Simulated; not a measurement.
# Ga3Se: convergence and cost, part 4 of 4

This session on Ga3Se sets out to relax the cell with several choices of dispersion correction.

DFT PBEsol, scalar-relativistic, plane waves, PAW for the base; runs at other levels say so in their headings and inputs. The steps go on from the part before. Steps at another level of theory say so in their titles or inputs.

## Step 6: Relaxation, dispersion correction: r2SCAN, rVV10

input.yaml

```yaml
crystal:
  lattice:
    - [4.432465, 0.0, 0.0]
    - [0.0, 4.432465, 0.0]
    - [0.0, 0.0, 4.432465]
  atoms:
    - { symbol: Ga, position: [0.0, 0.5, 0.5] }
    - { symbol: Ga, position: [0.5, 0.0, 0.5] }
    - { symbol: Ga, position: [0.5, 0.5, 0.0] }
    - { symbol: Se, position: [0.0, 0.0, 0.0] }
basis:
  ecutwfc: 500
kpoints:
  mp_grid: { grid: [10, 10, 10] }
hamiltonian:
  xc: r2scan
  dispersion: rvv10
scf:
  occupations: { method: gaussian, width: 0.1 }
output:
  forces: true
  stress: true
  eigenvalues: true
relax:
  adjacent_minimum: "off"
  f_tol: 0.01
  max_steps: 60
  cell: { stress_tol: 0.05 }
```

Run with:

```bash
$ dft run input.yaml --threads 1 --pin off --max-ram 2560MiB --backend cpu --events-out ev --progress --plain --runs-dir out
```

Standard output:

```text
Warning: RAYON_NUM_THREADS=1 ignored (pool sized by the plan → 1); use --threads N
Engine: dft, x86_64-unknown-linux-gnu
Pseudopotentials: kind: paw
Pseudopotential: Ga, paw, valence charge 13, recommended cutoff 500 eV (meta_gga), Ga.paw
Pseudopotential: Se, paw, valence charge 16, recommended cutoff 500 eV (meta_gga), Se.paw
Functional definition: r2SCAN+rVV10
  parameter k0 = 0.174
  parameter k1 = 0.065
  parameter a1 = 4.9479
  exchange = r2scan_x(k0 = k0, k1 = k1, a1 = a1)
  correlation = r2scan_c + rvv10(11.95, 0.0093)
Crystal: 4 atoms, lattice volume = 87.084 Å³
Basis set: ecut = 500 eV, 2205 PW (Γ), exchange–correlation on 160×160×160 points (64 copies of the dense FFT grid, shifted against one another)
Bands: 33, of which v1, the nominal top of the filled ones, is band 28 counted from 1 (27 counted from 0)
Symmetry: 48 space group operations
Space group: Pm-3m (ITA 221), of the structure as read, at distance tolerance 4.4e-5 Å
k-points: 56 of 1000
Non-local potential: Ga, projectors of the file, l = 0: 2, l = 1: 2, l = 2: 3, l = 3: 1
Non-local potential: Se, projectors of the file, l = 0: 2, l = 1: 2, l = 2: 3, l = 3: 1
PAW form: soft (Blöchl's): semilocal exchange-correlation on the pseudo side does not see the compensation charge
rVV10 density: all electrons in the spheres
PAW frozen core: Ga, regenerated for the run's functional (the file was generated under x = pbe(κ = 0.804, μ = 0.2195149727645171), c = pbe(β = 0.06672455060314922))
PAW frozen core: Se, regenerated for the run's functional (the file was generated under x = pbe(κ = 0.804, μ = 0.2195149727645171), c = pbe(β = 0.06672455060314922))
PAW one-centre angular grid: Ga, 590 points (default); XC on 160 Gauss nodes
PAW one-centre angular grid: Se, 590 points (default); XC on 160 Gauss nodes
Initial density: superposition of atomic densities (neutral atoms: chi_scale 0, normalization atom), corrected by the library's trained network
Initial wavefunctions: pseudopotential atomic-orbital guess
Functional: x = r2scan, c = r2scan + rvv10(b = 11.95, C = 0.0093); τ floored in thin density (d = 2e-4 eV/Å³)
SCF iter   1: F=—  HF=-16843.693706 eV  |F-HF|=—  |Δ(HF+E_count)|=         —  Δρ=7.67e-3  dr2=2.34e-2  dr2_τ=6.02e-4  ethr=1.77e-3  ⟨swp⟩=5.8  Hψ=6556  notcnv=0
preconditioner: auto → Kerker (q_TF=auto, 2.527 Å⁻¹)  [metal: Δε(μ)=0.009 eV  Ē_g=15.079 eV  σ=0.100 eV  W_gap=0.05  n_scr=26 (ndim 8)  ℏωp=26.7 eV  f_vac=0.000  D(μ)=2.14/eV (n_scr^D=18)]
SCF iter   2: F=—  HF=-16843.706446 eV  |F-HF|=—  |Δ(HF+E_count)|=   1.27e-2  Δρ=2.28e-3  dr2=5.31e-3  dr2_τ=1.05e-4  ethr=4.26e-5  ⟨swp⟩=2.0  Hψ=4074  notcnv=0  defer=59
SCF iter   3: F=—  HF=-16843.706911 eV  |F-HF|=—  |Δ(HF+E_count)|=   4.66e-4  Δρ=1.79e-3  dr2=2.87e-3  dr2_τ=2.07e-5  ethr=9.65e-6  ⟨swp⟩=2.3  Hψ=3061  notcnv=0  defer=59
SCF iter   4: F=—  HF=-16843.707223 eV  |F-HF|=—  |Δ(HF+E_count)|=   3.12e-4  Δρ=7.35e-4  dr2=7.02e-4  dr2_τ=4.31e-6  ethr=5.22e-6  ⟨swp⟩=2.0  Hψ=3130  notcnv=0  defer=59
SCF iter   5: F=—  HF=-16843.707245 eV  |F-HF|=—  |Δ(HF+E_count)|=   2.20e-5  Δρ=2.51e-4  dr2=1.38e-4  dr2_τ=1.46e-6  ethr=1.28e-6  ⟨swp⟩=2.0  Hψ=3326  notcnv=0  defer=59
SCF iter   6: F=—  HF=-16843.707261 eV  |F-HF|=—  |Δ(HF+E_count)|=   1.56e-5  Δρ=1.18e-4  dr2=2.93e-5  dr2_τ=4.19e-7  ethr=2.50e-7  ⟨swp⟩=2.0  Hψ=2043  notcnv=0  defer=59
SCF iter   7: F=—  HF=-16843.707264 eV  |F-HF|=—  |Δ(HF+E_count)|=   2.92e-6  Δρ=3.31e-5  dr2=2.19e-6  dr2_τ=1.67e-8  ethr=5.33e-8  ⟨swp⟩=2.0  Hψ=2173  notcnv=0  defer=59
SCF iter   8: F=—  HF=-16843.707265 eV  |F-HF|=—  |Δ(HF+E_count)|=   1.42e-6  Δρ=9.87e-6  dr2=1.01e-7  dr2_τ=5.36e-10  ethr=3.97e-9  ⟨swp⟩=2.0  Hψ=3316  notcnv=0  defer=59
SCF iter   9: F=-16843.707265 eV  HF=-16843.707265 eV  |F-HF|=7.35e-9  |Δ(HF+E_count)|=   1.92e-7  Δρ=2.28e-6  dr2=4.84e-9  dr2_τ=3.26e-11  ethr=1.82e-10  ⟨swp⟩=7.6  Hψ=8099  notcnv=0
SCF 1 converged in 9 iterations: F = -16843.707265 eV  dr2 = 4.84e-9
relax step   1: F+E_penalty+E_count = -16843.70726526 eV  Δ(F+E_penalty+E_count) = +0.000e0 eV  max|allowed force component| = 1.323e-28 eV/Å  Δτ_max = 0.0000 Å  P = -2.638 GPa  Ω = 87.084 Å³  (9 SCF iters, dr2 threshold 1.00e-7 eV, accepted)
Crystal: 4 atoms, lattice volume = 81.720 Å³
Basis set: ecut = 500 eV, 2103 PW (Γ), exchange–correlation on 160×160×160 points (64 copies of the dense FFT grid, shifted against one another)
rVV10 density: all electrons in the spheres
Initial density: handed on by an earlier stage of this run
Initial wavefunctions: those handed on with the density
iter 1 solved again at ethr=1.26e-4 eV; its pass at ethr=3.10e-3 eV (dr2=6.92e-2 eV) is discarded
SCF iter   1: F=—  HF=-16843.687862 eV  |F-HF|=—  |Δ(HF+E_count)|=         —  Δρ=5.55e-3  dr2=6.92e-2  dr2_τ=1.36e-2  ethr=1.26e-4  ⟨swp⟩=1.0  Hψ=8435  notcnv=0
preconditioner: auto → Kerker (q_TF=auto, 2.554 Å⁻¹)  [metal: Δε(μ)=0.032 eV  Ē_g=15.166 eV  σ=0.100 eV  W_gap=0.18  n_scr=26 (ndim 8)  ℏωp=27.6 eV  f_vac=0.000  D(μ)=2.20/eV (n_scr^D=18)]
SCF iter   2: F=—  HF=-16843.761692 eV  |F-HF|=—  |Δ(HF+E_count)|=   7.38e-2  Δρ=1.57e-3  dr2=7.07e-3  dr2_τ=3.95e-4  ethr=1.26e-4  ⟨swp⟩=2.0  Hψ=2536  notcnv=0
SCF iter   3: F=—  HF=-16843.760397 eV  |F-HF|=—  |Δ(HF+E_count)|=   1.30e-3  Δρ=1.12e-3  dr2=3.17e-3  dr2_τ=2.03e-5  ethr=1.29e-5  ⟨swp⟩=2.5  Hψ=3385  notcnv=0
SCF iter   4: F=—  HF=-16843.759857 eV  |F-HF|=—  |Δ(HF+E_count)|=   5.40e-4  Δρ=5.15e-4  dr2=6.22e-4  dr2_τ=4.07e-6  ethr=5.76e-6  ⟨swp⟩=2.0  Hψ=2042  notcnv=0
SCF iter   5: F=—  HF=-16843.759825 eV  |F-HF|=—  |Δ(HF+E_count)|=   3.20e-5  Δρ=2.41e-4  dr2=8.40e-5  dr2_τ=1.60e-6  ethr=1.13e-6  ⟨swp⟩=2.0  Hψ=2225  notcnv=0
SCF iter   6: F=—  HF=-16843.759817 eV  |F-HF|=—  |Δ(HF+E_count)|=   8.24e-6  Δρ=1.39e-4  dr2=2.75e-5  dr2_τ=3.08e-7  ethr=1.53e-7  ⟨swp⟩=2.0  Hψ=3379  notcnv=0
SCF iter   7: F=—  HF=-16843.759814 eV  |F-HF|=—  |Δ(HF+E_count)|=   2.78e-6  Δρ=4.06e-5  dr2=1.76e-6  dr2_τ=1.92e-8  ethr=5.00e-8  ⟨swp⟩=3.0  Hψ=3419  notcnv=0
SCF iter   8: F=-16843.759815 eV  HF=-16843.759815 eV  |F-HF|=9.56e-8  |Δ(HF+E_count)|=   9.24e-7  Δρ=1.03e-5  dr2=1.26e-7  dr2_τ=1.06e-9  ethr=7.27e-10  ⟨swp⟩=5.5  Hψ=7955  notcnv=0
SCF 2 converged in 8 iterations: F = -16843.759815 eV  dr2 = 1.26e-7
relax step   2: F+E_penalty+E_count = -16843.75981493 eV  Δ(F+E_penalty+E_count) = -5.255e-2 eV  max|allowed force component| = 1.274e-29 eV/Å  Δτ_max = 0.0000 Å  P = -0.261 GPa  Ω = 81.720 Å³  energy of the carried Pulay correction = +1.427e-3 eV  (8 SCF iters, dr2 threshold 4.00e-7 eV, accepted)
Crystal: 4 atoms, lattice volume = 81.170 Å³
rVV10 density: all electrons in the spheres
iter 1 solved again at ethr=1.49e-6 eV; its pass at ethr=3.10e-3 eV (dr2=8.18e-4 eV) is discarded
SCF iter   1: F=—  HF=-16843.759387 eV  |F-HF|=—  |Δ(HF+E_count)|=         —  Δρ=6.11e-4  dr2=8.26e-4  dr2_τ=1.61e-4  ethr=1.49e-6  ⟨swp⟩=2.2  Hψ=7736  notcnv=0
preconditioner: auto → Kerker (q_TF=auto, 2.557 Å⁻¹)  [metal: Δε(μ)=0.050 eV  Ē_g=15.156 eV  σ=0.100 eV  W_gap=0.28  n_scr=26 (ndim 8)  ℏωp=27.6 eV  f_vac=0.000  D(μ)=1.96/eV (n_scr^D=18)]
SCF iter   2: F=—  HF=-16843.760371 eV  |F-HF|=—  |Δ(HF+E_count)|=   9.84e-4  Δρ=1.64e-4  dr2=7.63e-5  dr2_τ=5.13e-6  ethr=1.49e-6  ⟨swp⟩=2.0  Hψ=2267  notcnv=0
SCF iter   3: F=—  HF=-16843.760353 eV  |F-HF|=—  |Δ(HF+E_count)|=   1.79e-5  Δρ=1.18e-4  dr2=3.64e-5  dr2_τ=2.37e-7  ethr=1.39e-7  ⟨swp⟩=2.4  Hψ=3076  notcnv=0
SCF iter   4: F=—  HF=-16843.760347 eV  |F-HF|=—  |Δ(HF+E_count)|=   6.45e-6  Δρ=5.42e-5  dr2=7.09e-6  dr2_τ=4.33e-8  ethr=6.62e-8  ⟨swp⟩=2.0  Hψ=2045  notcnv=0
SCF iter   5: F=—  HF=-16843.760346 eV  |F-HF|=—  |Δ(HF+E_count)|=   4.50e-7  Δρ=2.52e-5  dr2=9.23e-7  dr2_τ=1.70e-8  ethr=1.29e-8  ⟨swp⟩=2.1  Hψ=2279  notcnv=0
SCF iter   6: F=—  HF=-16843.760346 eV  |F-HF|=—  |Δ(HF+E_count)|=   7.39e-8  Δρ=1.49e-5  dr2=3.04e-7  dr2_τ=3.37e-9  ethr=3.10e-10  ⟨swp⟩=5.0  Hψ=7923  notcnv=0
SCF iter   7: F=-16843.760346 eV  HF=-16843.760346 eV  |F-HF|=4.98e-9  |Δ(HF+E_count)|=   2.46e-8  Δρ=4.28e-6  dr2=2.04e-8  dr2_τ=2.31e-10  ethr=3.10e-10  ⟨swp⟩=5.0  Hψ=7153  notcnv=0
SCF 3 converged in 7 iterations: F = -16843.760346 eV  dr2 = 2.04e-8
relax step   3: F+E_penalty+E_count = -16843.76034624 eV  Δ(F+E_penalty+E_count) = -5.313e-4 eV  max|allowed force component| = 3.852e-29 eV/Å  Δτ_max = 0.0000 Å  P = +0.042 GPa  Ω = 81.170 Å³  energy of the carried Pulay correction = +1.578e-3 eV  (7 SCF iters, dr2 threshold 1.70e-7 eV, accepted)
Basis set: ecut = 500 eV, 2103 PW (Γ), exchange–correlation on 144×144×144 points (64 copies of the dense FFT grid, shifted against one another)
rVV10 density: all electrons in the spheres
Initial wavefunctions: pseudopotential atomic-orbital guess (no wavefunctions were taken with the density)
iter 1 solved again at ethr=3.41e-9 eV; its pass at ethr=3.10e-3 eV (dr2=1.88e-6 eV) is discarded
SCF iter   1: F=—  HF=-16843.758967 eV  |F-HF|=—  |Δ(HF+E_count)|=         —  Δρ=1.39e-4  dr2=2.24e-6  dr2_τ=1.17e-6  ethr=3.41e-9  ⟨swp⟩=3.1  Hψ=11914  notcnv=0
preconditioner: auto → Kerker (q_TF=auto, 2.557 Å⁻¹)  [metal: Δε(μ)=0.052 eV  Ē_g=15.153 eV  σ=0.100 eV  W_gap=0.29  n_scr=26 (ndim 8)  ℏωp=27.6 eV  f_vac=0.000  D(μ)=1.94/eV (n_scr^D=18)]
SCF iter   2: F=—  HF=-16843.759029 eV  |F-HF|=—  |Δ(HF+E_count)|=   6.16e-5  Δρ=8.87e-5  dr2=1.88e-6  dr2_τ=9.99e-7  ethr=3.41e-9  ⟨swp⟩=2.0  Hψ=3115  notcnv=0
SCF iter   3: F=—  HF=-16843.759053 eV  |F-HF|=—  |Δ(HF+E_count)|=   2.37e-5  Δρ=1.82e-5  dr2=8.43e-8  dr2_τ=4.64e-8  ethr=3.41e-9  ⟨swp⟩=2.0  Hψ=3113  notcnv=0
SCF iter   4: F=—  HF=-16843.759053 eV  |F-HF|=—  |Δ(HF+E_count)|=   8.13e-7  Δρ=5.16e-6  dr2=1.19e-8  dr2_τ=3.16e-9  ethr=1.53e-10  ⟨swp⟩=2.0  Hψ=3115  notcnv=0
SCF iter   5: F=—  HF=-16843.759053 eV  |F-HF|=—  |Δ(HF+E_count)|=   8.70e-8  Δρ=2.02e-6  dr2=1.56e-9  dr2_τ=2.40e-11  ethr=2.16e-11  ⟨swp⟩=2.0  Hψ=3113  notcnv=0
SCF iter   6: F=—  HF=-16843.759053 eV  |F-HF|=—  |Δ(HF+E_count)|=  5.64e-10  Δρ=1.23e-6  dr2=5.96e-10  dr2_τ=8.94e-11  ethr=2.84e-12  ⟨swp⟩=2.0  Hψ=3385  notcnv=0
SCF iter   7: F=—  HF=-16843.759053 eV  |F-HF|=—  |Δ(HF+E_count)|=   2.31e-9  Δρ=3.56e-7  dr2=9.86e-11  dr2_τ=7.79e-12  ethr=1.08e-12  ⟨swp⟩=2.0  Hψ=3393  notcnv=0
SCF iter   8: F=-16843.759053 eV  HF=-16843.759053 eV  |F-HF|=9.09e-11  |Δ(HF+E_count)|=  2.55e-11  Δρ=2.22e-7  dr2=1.92e-11  dr2_τ=3.43e-12  ethr=1.00e-12  ⟨swp⟩=4.1  Hψ=6701  notcnv=0
SCF 4 converged in 8 iterations: F = -16843.759053 eV  dr2 = 1.92e-11
relax step   4: F+E_penalty+E_count = -16843.75905341 eV  Δ(F+E_penalty+E_count) = +1.293e-3 eV  max|allowed force component| = 4.063e-29 eV/Å  Δτ_max = 0.0000 Å  P = +0.026 GPa  Ω = 81.170 Å³  stress off target by 2.56e-2 GPa  SCF on the basis re-selected at this cell (its energy is not comparable with the rows above)  (8 SCF iters)
basis re-selected at this cell: Δ(F+E_penalty+E_count) = +1.293e-3 eV, ΔP = -0.016 GPa vs the last step (what re-selecting the basis moved, of the pressure what is left beyond the Pulay correction that the steps carried, after the strain that the cell walked since its last selection, with what the two solves' SCF thresholds leave and, on support functions, any second-order correction that the steps lacked; it is no measure of the basis error at this ecutwfc). The dense FFT grid was sized anew with the basis: this SCF ran on 36×36×36 points, the steps before it on 40×40×40, so part of this shift can come from that change (see relax.cell in the input reference). This SCF's stress stands 2.56e-2 GPa from its target on what of the cell is left free (relax.cell.stress_tol is 5.00e-2 GPa) and its largest allowed force component is 4.06e-29 eV/Å (relax.f_tol is 1.00e-2 eV/Å): within both
SCF converged after 8 iterations
Free energy (F): -16843.759053 eV
Harris-Foulkes:  -16843.759053 eV  (|F-HF|=9.09e-11)
Internal energy: -16843.749357 eV  (E = F + TS)
E sigma→0 (E₀):  -16843.754205 eV
Entropy (-TS):   -0.009696 eV (-2.424 meV/atom)
Fermi energy:    9.491559 eV
--- Per-component energies (eV) ---
  E_band       = -514.574899
  E_kinetic    = 458.971467
  E_local      = -7621.947423  (includes V_loc(G=0)·N_el)
  E_nonlocal   = 673.622174
  E_hartree    = 3641.255475
  E_xc         = -280.985318
  E_vxc        = -283.836984  (∫ρ·V_xc dr)
  E_paw        = -7919.994535  (= ΣΔE_a)
  E_vpaw       = -1039.173572  (= ΣTr[D̂ρ^β])
  E_aug_tail   = -0.000253  (compensation charges beyond the density's cutoff)
  E_vtau       = 15.278498  (kinetic-family band-sum trace: ∫τ·v_τ [+ j·A + Jᵃ·Aᵃ] dr)
  E_ewald      = -5790.946965
  E_core_change = -3.723980  (= ΣΔE_core)
  E_smearing   = -0.009696  (= −TS)
  E_closure    = -0.000000  (closes the sum)
  Σ components = -16843.759053   (vs F -16843.759053, Δ=0.00e0)
--- Forces (eV/Å), atoms counted from 1 ---
  atom   1  Ga     0.00000000    -0.00000000    -0.00000000
  atom   2  Ga     0.00000000     0.00000000     0.00000000
  atom   3  Ga    -0.00000000    -0.00000000     0.00000000
  atom   4  Se     0.00000000     0.00000000    -0.00000000
  max |Σ_I F_I| component: 2.52e-29 eV/Å
--- Stress (GPa, compression-positive) ---
        0.025634       0.000000       0.000000
        0.000000       0.025634       0.000000
        0.000000       0.000000       0.025634
  P = ⅓ Tr σ = 0.0256 GPa (0.256 kbar)
--- Band table (eV; the first three rows and the last of 56) ---
  k-point 0: bands = ["-39.4721", "-39.4721", "-39.4721", "-39.4718", "-39.4718", "-6.1693", "-6.1170", "-6.1170", "-6.1170", "-6.0603", "-6.0603", "-5.9636", "-5.9636", "-5.9636", "-5.8737", "-5.8709", "-5.8709", "-5.8091", "-5.8091", "-5.8091", "-5.0342", "1.6038", "5.1611", "5.1611", "5.1611", "6.7756", "6.7756", "11.1972", "11.1972", "11.1972", "14.3294", "14.3294", "14.3294"]
  k-point 1: bands = ["-39.4721", "-39.4721", "-39.4721", "-39.4718", "-39.4718", "-6.1596", "-6.1154", "-6.1110", "-6.1110", "-6.0593", "-6.0558", "-5.9651", "-5.9643", "-5.9643", "-5.8771", "-5.8751", "-5.8708", "-5.8171", "-5.8171", "-5.8091", "-4.9984", "1.4825", "4.7585", "5.2327", "5.2327", "6.8335", "7.4084", "10.9990", "11.0555", "11.0555", "13.7401", "14.0082", "14.0082"]
  k-point 2: bands = ["-39.4721", "-39.4721", "-39.4721", "-39.4718", "-39.4718", "-6.1328", "-6.1110", "-6.0936", "-6.0936", "-6.0568", "-6.0431", "-5.9693", "-5.9660", "-5.9660", "-5.8886", "-5.8870", "-5.8703", "-5.8396", "-5.8396", "-5.8091", "-4.8979", "1.1335", "4.3013", "5.4386", "5.4386", "6.9999", "8.3478", "10.5968", "10.5968", "10.8158", "12.6941", "13.6819", "13.6819"]
  k-point 55: bands = ["-39.4721", "-39.4721", "-39.4721", "-39.4717", "-39.4717", "-6.2656", "-6.0548", "-6.0548", "-6.0548", "-6.0424", "-6.0424", "-6.0424", "-5.9409", "-5.9409", "-5.9036", "-5.9036", "-5.9036", "-5.8454", "-5.8454", "-5.8454", "-3.7638", "3.9423", "3.9423", "3.9423", "4.1629", "4.1629", "4.1629", "5.4401", "13.9972", "13.9972", "13.9972", "19.0306", "19.0306"]
--- Relaxed structure (3 steps of the walk, 3 accepted, 1 SCFs on fresh bases) ---
  F+E_penalty+E_count = -16843.75905341 eV   max|allowed force component| = 4.063e-29 eV/Å   (the final SCF, on the basis selected at the relaxed cell)
  cell:  # Å, volume = 81.1705 Å³
    - [4.329782148472196, 7.864213939581212e-34, -7.703719777548943e-34]
    - [9.148167235839369e-34, 4.329782148472196, -1.2839532962581572e-34]
    - [-8.9876730738071e-34, -1.2839532962581572e-34, 4.329782148472196]
  atoms:
    - { symbol: Ga, position: [7.965932195086956e-34, 0.49999999999999994, 0.49999999999999994] }
    - { symbol: Ga, position: [0.49999999999999994, -3.2587904434443065e-34, 0.49999999999999994] }
    - { symbol: Ga, position: [0.49999999999999994, 0.49999999999999994, -1.4483513081978433e-35] }
    - { symbol: Se, position: [-6.517580886888013e-34, 3.113955312625131e-34, -1.4483513081981717e-35] }
```

Run time: 2.6 min. Hardware: 1 thread of Intel Xeon at 2.70GHz, shared host; peak memory 0.81 GiB.

Step by step:

| step | E - E(step 1) (eV/cell) | largest force component (eV/Å) | pressure (GPa) | volume (Å³) |
| --- | --- | --- | --- | --- |
| 1 | 0.0000 | 0.0000 | -2.64 | 87.08 |
| 2 | -0.0526 | 0.0000 | -0.26 | 81.72 |
| 3 | -0.0531 | 0.0000 | 0.04 | 81.17 |
| 4 | -0.0518 | 0.0000 | 0.03 | 81.17 |

Step 1 is the start. Step 4 repeats the geometry before it on a plane-wave basis chosen anew for that cell, so its energy need not be comparable with the rows above.

|  | before | after | change |
| --- | --- | --- | --- |
| a (Å) | 4.432 | 4.330 | -2.3 % |
| b (Å) | 4.432 | 4.330 | -2.3 % |
| c (Å) | 4.432 | 4.330 | -2.3 % |
| volume (Å³/atom) | 21.77 | 20.29 | -6.8 % |
| shortest distance (Å) | 3.134 | 3.062 | -2.3 % |
| space group (0.01 Å) | Pm-3m | Pm-3m | same |

Forces and stress were held to the start's 48 operations: a distortion of lower symmetry was not tested.

This run gives -4210.9386 eV/atom at zero smearing, volume 20.29 Å³/atom and no gap on the mesh.

## Step 7: The sweep of the dispersion correction of a full relaxation side by side

Each run relaxed cell and atoms to zero pressure from the same start. Lengths are those of the conventional cell, space group Pm-3m.

```
dispersion correction  a (Å)  volume (Å³/atom)  volume against the start  gap on the mesh (eV)  CPU time
         PBEsol, none  4.297             19.84                    -8.9 %                 metal      53 s
       PBEsol, D3(BJ)  4.225             18.85                   -13.4 %                 metal      84 s
   PBEsol, D3(BJ)+ATM  4.233             18.96                   -12.9 %                 metal      47 s
           PBEsol, D4  4.238             19.03                   -12.6 %                 metal      40 s
         r2SCAN, none  4.361             20.74                    -4.7 %                 metal      94 s
        r2SCAN, rVV10  4.330             20.29                    -6.8 %                 metal   2.7 min
```

CPU times come from a shared host, so they are rough.

## Step 8: Outcome

The summary covers parts 1 to 4.

```
                                         quantity                                                                                                                                value
relaxed volume by dispersion correction (Å³/atom)  PBEsol, none: 19.84; PBEsol, D3(BJ): 18.85; PBEsol, D3(BJ)+ATM: 18.96; PBEsol, D4: 19.03; r2SCAN, none: 20.74; r2SCAN, rVV10: 20.29
```

**Reading.** The relaxed volumes span 10.0 %, from PBEsol, D3(BJ) (smallest) to r2SCAN, none (largest). The pair corrections change the volume by up to -4.9 %; an added attraction shrinks any cell somewhat, needed or not. Spin polarisation is off in the runs that give these values; a magnetic solution could lie lower.
